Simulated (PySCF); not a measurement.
# From one method to the next for GeP⁺ (triplet), part 2 of 3

PySCF 2.14.0; each run moves one setting of the base script, with the edits that it forces. The steps go on from the part before.

**4. Population analysis**

Run 2 changes step after the SCF: nevpt2 → analyze.

Contents of input.py:

```python
from pyscf import gto, scf

mol = gto.M(
    atom='Ge 0 0 0; P 0 0 2.325',
    basis='cc-pvdz',
    charge=1,
    spin=2,
    verbose=4,
)
mf = scf.ROHF(mol)
mf = mf.density_fit(auxbasis='def2-universal-jkfit')
mf.kernel()
mf.analyze()
print('orbital energies (hartree):', mf.mo_energy[..., max(0, mol.nelec[1]-3):mol.nelec[0]+3].round(4))
```

The run is started by

```console
$ python input.py
```

What it wrote:

```text
[... 37 set-up lines left out, the same as in an earlier log ...]
init E= -2415.13184849851
  HOMO = -0.20405563914975  LUMO = -0.0218517581489467  gap/eV = 4.95802
cycle= 1 E= -2415.66768380535  delta_E= -0.536  |g|= 0.256  |ddm|= 0.966
  HOMO = -0.420162463707765  LUMO = -0.258975187492706  gap/eV = 4.38613
cycle= 2 E= -2415.69152115045  delta_E= -0.0238  |g|= 0.19  |ddm|= 0.534
  HOMO = -0.42687300353601  LUMO = -0.222665549398639  gap/eV = 5.55677
cycle= 3 E= -2415.71427513621  delta_E= -0.0228  |g|= 0.0593  |ddm|= 0.248
  HOMO = -0.402986604860207  LUMO = -0.21500456437523  gap/eV = 5.11525
cycle= 4 E= -2415.71700083505  delta_E= -0.00273  |g|= 0.0125  |ddm|= 0.0655
  HOMO = -0.405013705555069  LUMO = -0.213691556134132  gap/eV = 5.20614
cycle= 5 E= -2415.71764792229  delta_E= -0.000647  |g|= 0.0101  |ddm|= 0.0402
  HOMO = -0.402755407002796  LUMO = -0.213944302812259  gap/eV = 5.13781
cycle= 6 E= -2415.71801230301  delta_E= -0.000364  |g|= 0.00526  |ddm|= 0.0324
  HOMO = -0.40228223045454  LUMO = -0.213919768546869  gap/eV = 5.12560
cycle= 7 E= -2415.71817835355  delta_E= -0.000166  |g|= 0.00197  |ddm|= 0.0308
  HOMO = -0.402020657201993  LUMO = -0.213685713864132  gap/eV = 5.12485
cycle= 8 E= -2415.71819783909  delta_E= -1.95e-05  |g|= 0.000528  |ddm|= 0.0111
  HOMO = -0.402018792157144  LUMO = -0.213693987198105  gap/eV = 5.12458
cycle= 9 E= -2415.71819911723  delta_E= -1.28e-06  |g|= 0.000187  |ddm|= 0.00344
  HOMO = -0.402051108778595  LUMO = -0.213700102280366  gap/eV = 5.12529
cycle= 10 E= -2415.71819923884  delta_E= -1.22e-07  |g|= 6.76e-05  |ddm|= 0.000775
  HOMO = -0.402076548068571  LUMO = -0.213694730598084  gap/eV = 5.12613
cycle= 11 E= -2415.71819925504  delta_E= -1.62e-08  |g|= 2.04e-05  |ddm|= 0.000276
  HOMO = -0.402070941389439  LUMO = -0.213697866143685  gap/eV = 5.12589
cycle= 12 E= -2415.71819925662  delta_E= -1.59e-09  |g|= 1.38e-05  |ddm|= 6.84e-05
  HOMO = -0.402071210002823  LUMO = -0.213697694927791  gap/eV = 5.12590
cycle= 13 E= -2415.71819925723  delta_E= -6.07e-10  |g|= 5.52e-06  |ddm|= 4.86e-05
  HOMO = -0.402070709845927  LUMO = -0.213697350685965  gap/eV = 5.12590
Extra cycle  E= -2415.71819925733  delta_E= -1.01e-10  |g|= 3.78e-06  |ddm|= 1.23e-05
converged SCF energy = -2415.71819925733
**** SCF Summaries ****
Total Energy =                       -2415.718199257331889
Nuclear Repulsion Energy =             109.249488706064511
One-electron Energy =                -3570.404080993728257
Two-electron Energy =                 1045.436393030331828
Two-electron Coulomb Energy =         1145.172643587918401
DFT Exchange-Correlation Energy =      -99.736250557586573
HOMO-LUMO gap [eV] =                     5.125900191985807
**** MO energy ****
                Roothaan           | alpha              | beta
MO #1   energy= -405.625900402166  | -405.626569449879  | -405.625231354455  occ= 2
MO #2   energy= -80.2226521649067  | -80.2278469703105  | -80.2174573595029  occ= 2
MO #3   energy= -52.5240119605523  | -52.5246052759577  | -52.5234186451469  occ= 2
MO #4   energy= -46.61192773887    | -46.6125366536653  | -46.6113188240745  occ= 2
MO #5   energy= -46.6112521416423  | -46.6115206040272  | -46.6109836792572  occ= 2
MO #6   energy= -46.6109387949401  | -46.6128005734204  | -46.60907701646    occ= 2
MO #7   energy= -7.76002388648207  | -7.76615231579085  | -7.75389545716988  occ= 2
MO #8   energy= -7.53575801754804  | -7.53757254218175  | -7.53394349291992  occ= 2
MO #9   energy= -5.65145573457692  | -5.66377747853288  | -5.63913399052919  occ= 2
MO #10  energy= -5.65044868474848  | -5.66567172724883  | -5.63522564221148  occ= 2
MO #11  energy= -5.64870807373673  | -5.65146173806891  | -5.64595440940457  occ= 2
MO #12  energy= -5.50732232234097  | -5.5088857546143   | -5.50575889006669  occ= 2
MO #13  energy= -5.50392904203184  | -5.50827274842303  | -5.49958533565082  occ= 2
MO #14  energy= -5.5035145590154   | -5.50426214623504  | -5.50276697179579  occ= 2
MO #15  energy= -1.97332379238522  | -1.97516784749156  | -1.97147973700604  occ= 2
MO #16  energy= -1.97144385012034  | -1.97398382672929  | -1.96890387312452  occ= 2
MO #17  energy= -1.97120703064995  | -1.97205938775754  | -1.97035467354235  occ= 2
MO #18  energy= -1.96781766796939  | -1.96989550194431  | -1.96573983345856  occ= 2
MO #19  energy= -1.96699774281966  | -1.96889407598285  | -1.96510140965646  occ= 2
MO #20  energy= -1.00698397446726  | -1.07513615046478  | -0.938831897004295 occ= 2
MO #21  energy= -0.788006297068249 | -0.834765228994522 | -0.741246486737859 occ= 2
MO #22  energy= -0.535404640008851 | -0.551637873854063 | -0.519171406163639 occ= 2
MO #23  energy= -0.44806591855031  | -0.629322171942481 | -0.266810415856164 occ= 1
MO #24  energy= -0.402070709845927 | -0.603922705160415 | -0.200218265593266 occ= 1
MO #25  energy= -0.213697350685965 | -0.224770190308466 | -0.202624511063466 occ= 0
MO #26  energy= -0.20793133079242  | -0.234806430371184 | -0.181056763315675 occ= 0
MO #27  energy= -0.0712395415813056 | -0.102714088547909 | -0.0397650572241025 occ= 0
MO #28  energy= 0.122494377878081  | 0.106565670230846  | 0.138423086084871  occ= 0
MO #29  energy= 0.188237882165761  | 0.166629660637252  | 0.209846148812754  occ= 0
MO #30  energy= 0.21849655256304   | 0.204179874623975  | 0.232813252207013  occ= 0
MO #31  energy= 0.220152225856662  | 0.212696453139128  | 0.227607998574232  occ= 0
MO #32  energy= 0.27308203945936   | 0.24079860078521   | 0.3053654709084    occ= 0
MO #33  energy= 0.279443620445504  | 0.260323980660087  | 0.298563260230933  occ= 0
MO #34  energy= 0.296854828878444  | 0.286675793606909  | 0.307033862626918  occ= 0
MO #35  energy= 0.29698299878605   | 0.287055877268136  | 0.306910120303966  occ= 0
MO #36  energy= 0.32082318239127   | 0.296005691689731  | 0.345640656626966  occ= 0
MO #37  energy= 0.414227976926081  | 0.382177429180533  | 0.446278600341839  occ= 0
MO #38  energy= 0.423459458934168  | 0.416230744003578  | 0.430688173864771  occ= 0
MO #39  energy= 0.452108169410463  | 0.43094225892998   | 0.473274083497883  occ= 0
MO #40  energy= 0.479286271105522  | 0.446444760153209  | 0.512127782057856  occ= 0
MO #41  energy= 0.479508711605919  | 0.448274153049853  | 0.510743259730684  occ= 0
MO #42  energy= 0.59404665910655   | 0.572351289412002  | 0.615742031822989  occ= 0
MO #43  energy= 0.626257670612114  | 0.592386434191893  | 0.660128899621879  occ= 0
MO #44  energy= 0.638649037800546  | 0.619611345163847  | 0.657686730437222  occ= 0
MO #45  energy= 0.923423836668326  | 0.903003162753896  | 0.943844519245529  occ= 0
 ** Mulliken pop on meta-lowdin orthogonal AOs  **
 ** Mulliken pop  **
pop of  0 Ge 1s           2.00000
pop of  0 Ge 2s           1.99999
pop of  0 Ge 3s           1.99981
pop of  0 Ge 4s           1.85240
pop of  0 Ge 5s           0.00327
pop of  0 Ge 2px          2.00000
pop of  0 Ge 2py          2.00000
pop of  0 Ge 2pz          2.00000
pop of  0 Ge 3px          1.99996
pop of  0 Ge 3py          1.99994
pop of  0 Ge 3pz          1.99996
pop of  0 Ge 4px          0.57232
pop of  0 Ge 4py          0.15153
pop of  0 Ge 4pz          0.55843
pop of  0 Ge 5px          0.00005
pop of  0 Ge 5py          0.00017
pop of  0 Ge 5pz          0.00824
pop of  0 Ge 3dxy         1.99988
pop of  0 Ge 3dyz         1.99989
pop of  0 Ge 3dz^2        1.99980
pop of  0 Ge 3dxz         1.99988
pop of  0 Ge 3dx2-y2      1.99988
pop of  0 Ge 4dxy         0.00012
pop of  0 Ge 4dyz         0.00523
pop of  0 Ge 4dz^2        0.00723
pop of  0 Ge 4dxz         0.01308
pop of  0 Ge 4dx2-y2      0.00014
pop of  1 P 1s            1.99998
pop of  1 P 2s            1.99806
pop of  1 P 3s            1.83110
pop of  1 P 4s            0.00235
pop of  1 P 2px           1.99999
pop of  1 P 2py           1.99996
pop of  1 P 2pz           1.99995
pop of  1 P 3px           1.35504
pop of  1 P 3py           0.89026
pop of  1 P 3pz           0.72935
pop of  1 P 4px           0.00026
pop of  1 P 4py           0.00008
pop of  1 P 4pz           0.00321
pop of  1 P 3dxy          0.00002
pop of  1 P 3dyz          0.00331
pop of  1 P 3dz^2         0.00677
pop of  1 P 3dxz          0.00906
pop of  1 P 3dx2-y2       0.00006
 ** Mulliken atomic charges  **
charge of    0Ge =      0.82880
charge of    1P =      0.17120

WARN: System has nonzero charge 1; the dipole moment is origin-dependent.
Location of origin: [0. 0. 0.]

Dipole moment(X, Y, Z, Debye):  0.00000,  0.00000,  2.47779
orbital energies (hartree): [-1.007  -0.788  -0.5354 -0.4481 -0.4021 -0.2137 -0.2079 -0.0712]
```

Wall time 1.2 s (1 thread, shared host).

This run: E(SCF) = -2415.718199 Eh (no change), 13 cycles.

**5. Bp86 (ROKS)**

Run 3 changes functional: none (Hartree–Fock) → bp86; SCF type: ROHF → ROKS; step after the SCF: nevpt2 → analyze.

Contents of input.py:

```python
from pyscf import gto, dft

mol = gto.M(
    atom='Ge 0 0 0; P 0 0 2.325',
    basis='cc-pvdz',
    charge=1,
    spin=2,
    verbose=4,
)
mf = dft.ROKS(mol, xc='bp86')
mf = mf.density_fit(auxbasis='def2-universal-jkfit')
mf.kernel()
mf.analyze()
print('orbital energies (hartree):', mf.mo_energy[..., max(0, mol.nelec[1]-3):mol.nelec[0]+3].round(4))
```

The run is started by

```console
$ python input.py
```

What it wrote:

```text
[... 20 set-up lines left out, the same as in an earlier log ...]
******** <class 'pyscf.df.df_jk.DFROKS'> ********
method = DFROKS
[... 12 set-up lines left out, the same as in an earlier log ...]
XC library pyscf.dft.libxc version 7.0.0
    S. Lehtola, C. Steigemann, M. J.T. Oliveira, and M. A.L. Marques.,  SoftwareX 7, 1–5 (2018)
XC functionals = bp86
    A. D. Becke.,  Phys. Rev. A 38, 3098 (1988)
    J. P. Perdew.,  Phys. Rev. B 33, 8822 (1986)
radial grids:
    Treutler-Ahlrichs [JCP 102, 346 (1995); DOI:10.1063/1.469408] (M4) radial grids
[... 1 set-up line left out, the same as in an earlier log ...]
becke partition: Becke, JCP 88, 2547 (1988); DOI:10.1063/1.454033
pruning grids: <function nwchem_prune>
grids dens level: 3
symmetrized grids: False
atomic radii adjust function: <function treutler_atomic_radii_adjust>
small_rho_cutoff = 0
[... 1 set-up line left out, the same as in an earlier log ...]
tot grids = 39824
init E= -2417.93996172007
  HOMO = -0.226832348123069  LUMO = -0.115261921965103  gap/eV = 3.03599
cycle= 1 E= -2418.22729115305  delta_E= -0.287  |g|= 0.262  |ddm|= 0.998
  HOMO = -0.474488139435946  LUMO = -0.387828756237317  gap/eV = 2.35812
cycle= 2 E= -2418.13111184829  delta_E= 0.0962  |g|= 0.452  |ddm|= 0.752
  HOMO = -0.478806378120215  LUMO = -0.35625516760803  gap/eV = 3.33479
cycle= 3 E= -2418.12789485488  delta_E= 0.00322  |g|= 0.366  |ddm|= 1.04

WARN: HOMO -0.358102610643043 >= LUMO -0.452497961405411

cycle= 4 E= -2418.10364389221  delta_E= 0.0243  |g|= 0.203  |ddm|= 1.25
  HOMO = -0.45843282114908  LUMO = -0.355496784211303  gap/eV = 2.80103
cycle= 5 E= -2418.25400226596  delta_E= -0.15  |g|= 0.0491  |ddm|= 0.92
  HOMO = -0.451796187988557  LUMO = -0.35126043407754  gap/eV = 2.73572
cycle= 6 E= -2418.25501999814  delta_E= -0.00102  |g|= 0.0223  |ddm|= 0.0507
  HOMO = -0.450671823929316  LUMO = -0.351407973738486  gap/eV = 2.70111
cycle= 7 E= -2418.25501844885  delta_E= 1.55e-06  |g|= 0.0214  |ddm|= 0.00642
  HOMO = -0.45033742305766  LUMO = -0.351833396272468  gap/eV = 2.68043
cycle= 8 E= -2418.2552451965  delta_E= -0.000227  |g|= 0.0115  |ddm|= 0.0119
  HOMO = -0.449956809152395  LUMO = -0.351655094841741  gap/eV = 2.67493
cycle= 9 E= -2418.25532345041  delta_E= -7.83e-05  |g|= 0.00346  |ddm|= 0.00888
  HOMO = -0.449762680126466  LUMO = -0.351716490990042  gap/eV = 2.66797
cycle= 10 E= -2418.25533196699  delta_E= -8.52e-06  |g|= 0.000475  |ddm|= 0.0046
  HOMO = -0.449806616841207  LUMO = -0.351693766901854  gap/eV = 2.66979
cycle= 11 E= -2418.25533212172  delta_E= -1.55e-07  |g|= 2.61e-05  |ddm|= 0.000524
  HOMO = -0.449811127368386  LUMO = -0.351693217508279  gap/eV = 2.66992
cycle= 12 E= -2418.25533212216  delta_E= -4.36e-10  |g|= 2.28e-06  |ddm|= 3.13e-05
  HOMO = -0.449810751267428  LUMO = -0.351693749136616  gap/eV = 2.66990
Extra cycle  E= -2418.25533212213  delta_E= 3.18e-11  |g|= 7.25e-06  |ddm|= 1.06e-05
converged SCF energy = -2418.25533212213
**** SCF Summaries ****
Total Energy =                       -2418.255332122126219
Nuclear Repulsion Energy =             109.249488706064511
One-electron Energy =                -3570.547421600272628
Two-electron Energy =                 1043.042600772081869
Two-electron Coulomb Energy =         1145.211635036325561
DFT Exchange-Correlation Energy =     -102.169034264243720
HOMO-LUMO gap [eV] =                     2.669899620106687
**** MO energy ****
                Roothaan           | alpha              | beta
MO #1   energy= -397.521559611128  | -397.521797438868  | -397.521321783388  occ= 2
MO #2   energy= -76.6562099350407  | -76.658797974975   | -76.6536218951064  occ= 2
MO #3   energy= -49.5242795010841  | -49.5244817563952  | -49.5240772457731  occ= 2
MO #4   energy= -44.1394136431662  | -44.1397560994998  | -44.1390711868324  occ= 2
MO #5   energy= -44.1394136430651  | -44.1397560994483  | -44.1390711866818  occ= 2
MO #6   energy= -44.1362413142275  | -44.1363967062048  | -44.1360859222503  occ= 2
MO #7   energy= -6.59509511281733  | -6.59801336249096  | -6.5921768631437   occ= 2
MO #8   energy= -6.28568520871006  | -6.28615018189049  | -6.28522023552964  occ= 2
MO #9   energy= -4.81461056664531  | -4.81956580882242  | -4.80965532452598  occ= 2
MO #10  energy= -4.81461056373398  | -4.81956580587529  | -4.80965532163215  occ= 2
MO #11  energy= -4.80711761350125  | -4.80877163415695  | -4.80546359284559  occ= 2
MO #12  energy= -4.50413785597682  | -4.50475247710076  | -4.50352323485159  occ= 2
MO #13  energy= -4.50413785015556  | -4.50475247134127  | -4.50352322896603  occ= 2
MO #14  energy= -4.49325925734855  | -4.49355832933334  | -4.49296018536377  occ= 2
MO #15  energy= -1.40605031071443  | -1.40715341931272  | -1.4049472021161   occ= 2
MO #16  energy= -1.40604888131144  | -1.4071519862396   | -1.40494577638327  occ= 2
MO #17  energy= -1.39807772877287  | -1.3988310474599   | -1.39732441001284  occ= 2
MO #18  energy= -1.39807772409379  | -1.39883104281749  | -1.39732440528392  occ= 2
MO #19  energy= -1.39614888454507  | -1.39668756742147  | -1.39561020166868  occ= 2
MO #20  energy= -0.79108930698967  | -0.811923666657079 | -0.770254947322267 occ= 2
MO #21  energy= -0.646002079550373 | -0.659341955388162 | -0.632662203712587 occ= 2
MO #22  energy= -0.458428013901619 | -0.466602472823458 | -0.450253554979786 occ= 2
MO #23  energy= -0.449810756513486 | -0.477503269249318 | -0.422118484730578 occ= 1
MO #24  energy= -0.449810751267428 | -0.477503261603758 | -0.4221184814273   occ= 1
MO #25  energy= -0.351693749136616 | -0.36613304958834  | -0.337254214151754 occ= 0
MO #26  energy= -0.3516937438224   | -0.366133043186238 | -0.337254210654905 occ= 0
MO #27  energy= -0.225460815821445 | -0.235102349748069 | -0.215819281894857 occ= 0
MO #28  energy= -0.0413109653727799 | -0.054127193537201 | -0.0284947372083282 occ= 0
MO #29  energy= 0.0371971196182631 | 0.0330249571720615 | 0.0413692820644538 occ= 0
MO #30  energy= 0.0440017239392348 | 0.0328360222303651 | 0.0551674220616959 occ= 0
MO #31  energy= 0.0440017287913207 | 0.0328360276707719 | 0.0551674263610945 occ= 0
MO #32  energy= 0.0746784616059695 | 0.0651679271385739 | 0.0841889963916959 occ= 0
MO #33  energy= 0.074678468496267  | 0.0651679347737669 | 0.0841890024367591 occ= 0
MO #34  energy= 0.0939671533228783 | 0.0781763525940703 | 0.109757954051673  occ= 0
MO #35  energy= 0.093967402262096  | 0.0781765580571832 | 0.109758246466999  occ= 0
MO #36  energy= 0.1291444059715    | 0.121349763657821  | 0.136939048285029  occ= 0
MO #37  energy= 0.185182267433852  | 0.16438106133288   | 0.205983483259898  occ= 0
MO #38  energy= 0.185182272309487  | 0.164381067446532  | 0.205983487008684  occ= 0
MO #39  energy= 0.207108895025214  | 0.172147714619624  | 0.242070075430788  occ= 0
MO #40  energy= 0.207108926169329  | 0.17214757037345   | 0.242070281965196  occ= 0
MO #41  energy= 0.239839392480627  | 0.224569726220243  | 0.255109058741014  occ= 0
MO #42  energy= 0.343871173295256  | 0.332048727559406  | 0.355693619031144  occ= 0
MO #43  energy= 0.374024227446251  | 0.357006470690201  | 0.39104198414853   occ= 0
MO #44  energy= 0.374024232072986  | 0.357006476641969  | 0.391041987642641  occ= 0
MO #45  energy= 0.659467897689522  | 0.645655627453431  | 0.673280167925656  occ= 0
 ** Mulliken pop on meta-lowdin orthogonal AOs  **
 ** Mulliken pop  **
pop of  0 Ge 1s           2.00000
pop of  0 Ge 2s           1.99999
pop of  0 Ge 3s           1.99964
pop of  0 Ge 4s           1.91608
pop of  0 Ge 5s           0.00679
pop of  0 Ge 2px          1.99999
pop of  0 Ge 2py          1.99999
pop of  0 Ge 2pz          2.00000
pop of  0 Ge 3px          1.99987
pop of  0 Ge 3py          1.99987
pop of  0 Ge 3pz          1.99991
pop of  0 Ge 4px          0.23770
pop of  0 Ge 4py          0.23770
pop of  0 Ge 4pz          0.87552
pop of  0 Ge 5px          0.00123
pop of  0 Ge 5py          0.00123
pop of  0 Ge 5pz          0.01552
pop of  0 Ge 3dxy         1.99965
pop of  0 Ge 3dyz         1.99956
pop of  0 Ge 3dz^2        1.99948
pop of  0 Ge 3dxz         1.99956
pop of  0 Ge 3dx2-y2      1.99965
pop of  0 Ge 4dxy         0.00035
pop of  0 Ge 4dyz         0.00467
pop of  0 Ge 4dz^2        0.00893
pop of  0 Ge 4dxz         0.00467
pop of  0 Ge 4dx2-y2      0.00035
pop of  1 P 1s            1.99999
pop of  1 P 2s            1.99861
pop of  1 P 3s            1.90301
pop of  1 P 4s            0.00502
pop of  1 P 2px           1.99976
pop of  1 P 2py           1.99976
pop of  1 P 2pz           1.99984
pop of  1 P 3px           0.75200
pop of  1 P 3py           0.75200
pop of  1 P 3pz           1.25545
pop of  1 P 4px           0.00082
pop of  1 P 4py           0.00082
pop of  1 P 4pz           0.00670
pop of  1 P 3dxy          0.00000
pop of  1 P 3dyz          0.00438
pop of  1 P 3dz^2         0.00954
pop of  1 P 3dxz          0.00438
pop of  1 P 3dx2-y2       0.00000
 ** Mulliken atomic charges  **
charge of    0Ge =      0.69210
charge of    1P =      0.30790

WARN: System has nonzero charge 1; the dipole moment is origin-dependent.
Location of origin: [0. 0. 0.]

Dipole moment(X, Y, Z, Debye): -0.00000,  0.00000,  3.73788
orbital energies (hartree): [-0.7911 -0.646  -0.4584 -0.4498 -0.4498 -0.3517 -0.3517 -0.2255]
```

Wall time 5.8 s (1 thread, shared host).

This run: E(SCF) = -2418.255332 Eh, 12 cycles.

**6. Stability test (UHF)**

Run 4 changes step after the SCF: nevpt2 → stability; SCF type: ROHF → UHF.

Contents of input.py:

```python
from pyscf import gto, scf

mol = gto.M(
    atom='Ge 0 0 0; P 0 0 2.325',
    basis='cc-pvdz',
    charge=1,
    spin=2,
    verbose=4,
)
mf = scf.UHF(mol)
mf = mf.density_fit(auxbasis='def2-universal-jkfit')
mf.kernel()
mf.stability(internal=True, external=True)
mf.dip_moment()
print('orbital energies (hartree):', [e[max(0, n-3):n+3].round(4) for e, n in zip(mf.mo_energy, mol.nelec)])
```

The run is started by

```console
$ python input.py
```

What it wrote:

```text
[... 37 set-up lines left out, the same as in an earlier log ...]
init E= -2415.13184849851
[... the frontier-level lines of each cycle are left out ...]

cycle= 1 E= -2415.66768380535  delta_E= -0.536  |g|= 0.215  |ddm|= 0.966
cycle= 2 E= -2415.71041590566  delta_E= -0.0427  |g|= 0.112  |ddm|= 0.478
cycle= 3 E= -2415.72172473255  delta_E= -0.0113  |g|= 0.0368  |ddm|= 0.16
cycle= 4 E= -2415.72388358265  delta_E= -0.00216  |g|= 0.0156  |ddm|= 0.0603
cycle= 5 E= -2415.72498994153  delta_E= -0.00111  |g|= 0.0121  |ddm|= 0.0419
cycle= 6 E= -2415.7259435243  delta_E= -0.000954  |g|= 0.0125  |ddm|= 0.0369
cycle= 7 E= -2415.7253979385  delta_E= 0.000546  |g|= 0.0118  |ddm|= 0.0213
cycle= 8 E= -2415.72404714145  delta_E= 0.00135  |g|= 0.00854  |ddm|= 0.0837
cycle= 9 E= -2415.72398275866  delta_E= 6.44e-05  |g|= 0.00403  |ddm|= 0.0862
cycle= 10 E= -2415.72410155164  delta_E= -0.000119  |g|= 0.00223  |ddm|= 0.0279
cycle= 11 E= -2415.72413180033  delta_E= -3.02e-05  |g|= 0.00077  |ddm|= 0.0144
cycle= 12 E= -2415.72413551953  delta_E= -3.72e-06  |g|= 0.000313  |ddm|= 0.00428
cycle= 13 E= -2415.72413601258  delta_E= -4.93e-07  |g|= 0.000121  |ddm|= 0.00195
cycle= 14 E= -2415.72413605482  delta_E= -4.22e-08  |g|= 6.43e-05  |ddm|= 0.000345
cycle= 15 E= -2415.7241360768  delta_E= -2.2e-08  |g|= 2.67e-05  |ddm|= 0.000308
cycle= 16 E= -2415.72413608036  delta_E= -3.56e-09  |g|= 8.92e-06  |ddm|= 0.000154
cycle= 17 E= -2415.72413608078  delta_E= -4.22e-10  |g|= 7.24e-06  |ddm|= 3.75e-05
Extra cycle  E= -2415.72413608105  delta_E= -2.66e-10  |g|= 7.9e-06  |ddm|= 1.72e-05
converged SCF energy = -2415.72413608105  <S^2> = 2.0529934  2S+1 = 3.0351233
uhf_internal: lowest eigs of H = [-9.97458841e-02 -7.34868776e-02  2.66498913e-05]
<class 'pyscf.df.df_jk.DFUHF'> wavefunction has an internal instability
uhf_real2complex: lowest eigs of H = [-0.01900036  0.01270976  0.04018059]
<class 'pyscf.df.df_jk.DFUHF'> wavefunction has an real -> complex instability
uhf_external: lowest eigs of H = [-5.69983297e-02 -3.94995637e-02  7.56868101e-05]
<class 'pyscf.df.df_jk.DFUHF'> wavefunction has an UHF/UKS -> GHF/GKS instability

WARN: System has nonzero charge 1; the dipole moment is origin-dependent.
Location of origin: [0. 0. 0.]

Dipole moment(X, Y, Z, Debye):  0.00000,  0.00000,  2.45752
orbital energies (hartree): [array([-0.6322, -0.605 , -0.5375, -0.2343, -0.2233, -0.1015]), array([-0.9467, -0.7394, -0.5327, -0.268 , -0.2507, -0.202 ])]
```

Run time: 4.9 s. Hardware: 1 thread, shared host.

This run: E(SCF) = -2415.724136 Eh (-0.1615 eV from the base), ⟨S²⟩ = 2.053, internal unstable; real -> complex unstable; UHF/UKS -> GHF/GKS unstable.

A lower solution of the same kind exists, so this energy is an upper bound.

(Part 2 of 3 ends here.)
